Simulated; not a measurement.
# AsH₄− (quintet): inputs that go wrong

3 inputs are run for AsH₄− (quintet) as typed; the log has to tell whether the result can be used and what must change.

Method: the settings change from run to run; program: unnamed code, Gaussian basis.

25 further runs of the same task are left out: 2 for a known fault of the program, 6 that didn't finish, 17 set aside as unsound or not needed. Runs told in other sessions of the task aren't counted.

## 1. The geometry

The geometry is a PBE0/def2-TZVPD stationary point (not a proven minimum) of the parent state, kept for this charge and spin. No spin-orbit coupling is included. The filled d shell of As may be among the frozen orbitals whatever the setting's name suggests.

5 atoms, charge -1, spin multiplicity 5.

Atoms are counted from 1 here; the program's logs count them from 0.

Bond lengths: As1–H2 1.669 Å, As1–H3 1.669 Å, As1–H4 1.669 Å, As1–H5 1.669 Å. Angles: H2–As1–H3 93.8°, H2–As1–H4 93.8°, H2–As1–H5 150.3°, H3–As1–H4 150.3°, H3–As1–H5 93.8°, H4–As1–H5 93.8°.

## 2. Input 1

The input, in.yaml:

```yaml
crystal:
  periodic: [false, false, false]
  atoms:
    - {symbol: As, position_ang: [0.000000, 0.000000, 0.000000]}
    - {symbol: H, position_ang: [0.270354, 0.980803, 1.322816]}
    - {symbol: H, position_ang: [-0.957546, -1.069929, 0.850450]}
    - {symbol: H, position_ang: [0.157024, 1.248386, -1.096259]}
    - {symbol: H, position_ang: [0.530168, -1.159260, -1.077008]}
basis:
  gaussian: {orbitals: "6-31G*"}
total_charge: -1
magnetization: {spin_polarized: false, initial_magnetization: 4}
hamiltonian: {pseudopotentials: {relativity: none}}
correlation: {method: fic_mrcisd_q, electrons: outside_noble_gas}
```

Run with:

```bash
$ dft run in.yaml --threads 1 --pin off --events-out ev --progress --plain --max-ram 2393MiB
```

Output:

```text
Error: this correlation method needs an active space: name one as the reference
```

Run time: 0.03 s. Hardware: 1 thread of Arm Neoverse V1, shared host.

What is wrong: The run was refused. This method needs an active space and has none. Cure: add an active_space block.

## 3. Input 2

The input, in.yaml:

```yaml
crystal:
  periodic: [false, false, false]
  atoms:
    - {symbol: As, position_ang: [0.000000, 0.000000, 0.000000]}
    - {symbol: H, position_ang: [0.270354, 0.980803, 1.322816]}
    - {symbol: H, position_ang: [-0.957546, -1.069929, 0.850450]}
    - {symbol: H, position_ang: [0.157024, 1.248386, -1.096259]}
    - {symbol: H, position_ang: [0.530168, -1.159260, -1.077008]}
basis:
  gaussian: {orbitals: "6-31G*"}
total_charge: -1
magnetization: {spin_polarized: false, initial_magnetization: 4}
correlation: {method: fic_mrcisd_q, electrons: all, active_space: {window: {electrons: 6, orbitals: 6}, states: [{multiplicity: 5, irrep: T2g, weights: [1]}]}}
```

Same command.

Output:

```text
Functional definition: HF
  name "HF"
  cite "Fock, Z. Phys. 61, 126 (1930) doi:10.1007/BF01340294"
  parent pbe
  exchange = exact_x
  correlation = 0
the irreps are read with x along [0.346, 0.719, -0.603], y along [-0.081, 0.663, 0.744] and z along [0.935, -0.208, 0.287] of the geometry given
758 factors; integrals over basis functions are off by at most 5.0e-8 eV
mean field evaluation 1: about -60836.0589 eV, gradient 1.5e1 eV
mean field evaluation 2: about -60836.1713 eV, gradient 1.5e1 eV
mean field evaluation 4: about -60837.5454 eV, gradient 1.6e0 eV
mean field evaluation 8: about -60837.5915 eV, gradient 2.6e-1 eV
mean field evaluation 16: about -60836.3042 eV, gradient 9.7e0 eV
mean field evaluation 32: about -60837.5830 eV, gradient 2.3e-1 eV
mean field evaluation 64: about -60837.5633 eV, gradient 9.9e-1 eV
mean field -60837.59247166 eV, -2235.7402861323 hartree, gradient 2.4e-6 eV, S^2 6.000000; 8 other end points of the search recorded, 0 dependent functions left out
reference -60837.59247166 eV, -2235.7402861323 hartree; 21, 17 occupied and 22, 26 virtual orbitals, 758 factors
Error: the irrep T2g is not accepted for these orbitals, which take A1, B1, B2, A2, or 1 to 4
```

Wall time 1.9 s (1 thread of Arm Neoverse V1, shared host).

Diagnosis: The run stopped with an error. The symmetry label isn't among those of the (sub)group in which the program labels its orbitals. Cure: name an irrep that the log lists.

## 4. Input 3

The input, in.yaml:

```yaml
crystal:
  periodic: [false, false, false]
  atoms:
    - {symbol: As, position_ang: [0.000000, 0.000000, 0.000000]}
    - {symbol: H, position_ang: [0.143071, 0.519041, 0.700034]}
    - {symbol: H, position_ang: [-0.506733, -0.566206, 0.450058]}
    - {symbol: H, position_ang: [0.083097, 0.660646, -0.580140]}
    - {symbol: H, position_ang: [0.280565, -0.613480, -0.569953]}
basis:
  gaussian: {orbitals: def2-SVP}
total_charge: -1
magnetization: {spin_polarized: true, initial_magnetization: 4}
correlation: {method: ccsd, electrons: valence, diis_vectors: 4}
accuracy: high
```

The command is unchanged.

Output (excerpt; [...] marks lines left out):

```text
Functional definition: HF
  name "HF"
  cite "Fock, Z. Phys. 61, 126 (1930) doi:10.1007/BF01340294"
  parent pbe
[...]
1041 factors; integrals over basis functions are off by at most 4.5e-9 eV
[...]
mean field -60781.79611741 eV, -2233.6898079336 hartree, gradient 2.1e-8 eV, S^2 6.005525; 16 other end points of the search recorded, 0 dependent functions left out
determinant -60781.79611741 eV, -2233.6898079336 hartree, with singles and doubles -60789.96285957 eV, -2233.9899301723 hartree
determinant -60780.92729831 eV, -2233.6578794206 hartree, with singles and doubles -60789.38011760 eV, -2233.9685148001 hartree
determinant -60780.01965084 eV, -2233.6245239914 hartree, with singles and doubles -60788.38025927 eV, -2233.9317706842 hartree
determinant -60778.77507257 eV, -2233.5787865836 hartree, with singles and doubles -60787.06301984 eV, -2233.8833630278 hartree
9 core orbitals not correlated: weight in the atoms' cores, before any rotation towards them, 1.000 or more for the frozen orbitals, at most 0.000 for the correlated occupied ones
reference -60781.79611741 eV, -2233.6898079336 hartree; 12, 8 occupied and 31, 35 virtual orbitals, 1041 factors
second order -7.84028096 eV of doubles, -0.00000000 eV of singles
cycle   1  -8.16641554 eV  change    3.3e-4 eV  update   2.4e-3
[...]
cycle  20  -8.16789103 eV  change   -1.1e-9 eV  update   2.2e-9
Total energy: -60789.96400844 eV, -2233.9899723925 hartree
```

Run time: 15 s. Hardware: 1 thread of Arm Neoverse V1, shared host.

**Diagnosis.** The run converged, which proves nothing about the input. The coordinates are scaled by the bohr-ångström factor. The shortest distance is 0.88 Å, against 1.67 Å in the geometry of step 1. Its energy belongs to another geometry. To mend it, restore the coordinates in ångström.

## 5. Summary

```tsv
input	level	ended	cause	time
1	'fic_mrcisd_q'/6-31G*	refused	this method needs an active space and has none	0.03 s
2	MRCISD+Q(6,6)/6-31G*	stopped by an error	the symmetry label isn't among those of the (sub)group in which the program labels its orbitals	1.9 s
3	CCSD on UHF/def2-SVP	converged	the coordinates are scaled by the bohr-ångström factor	15 s
```

1 refused, 1 stopped by an error, 1 converged. The input that converges on a wrong geometry or spin is the dangerous one: no error points at it, so geometry and ⟨S²⟩ have to be checked.
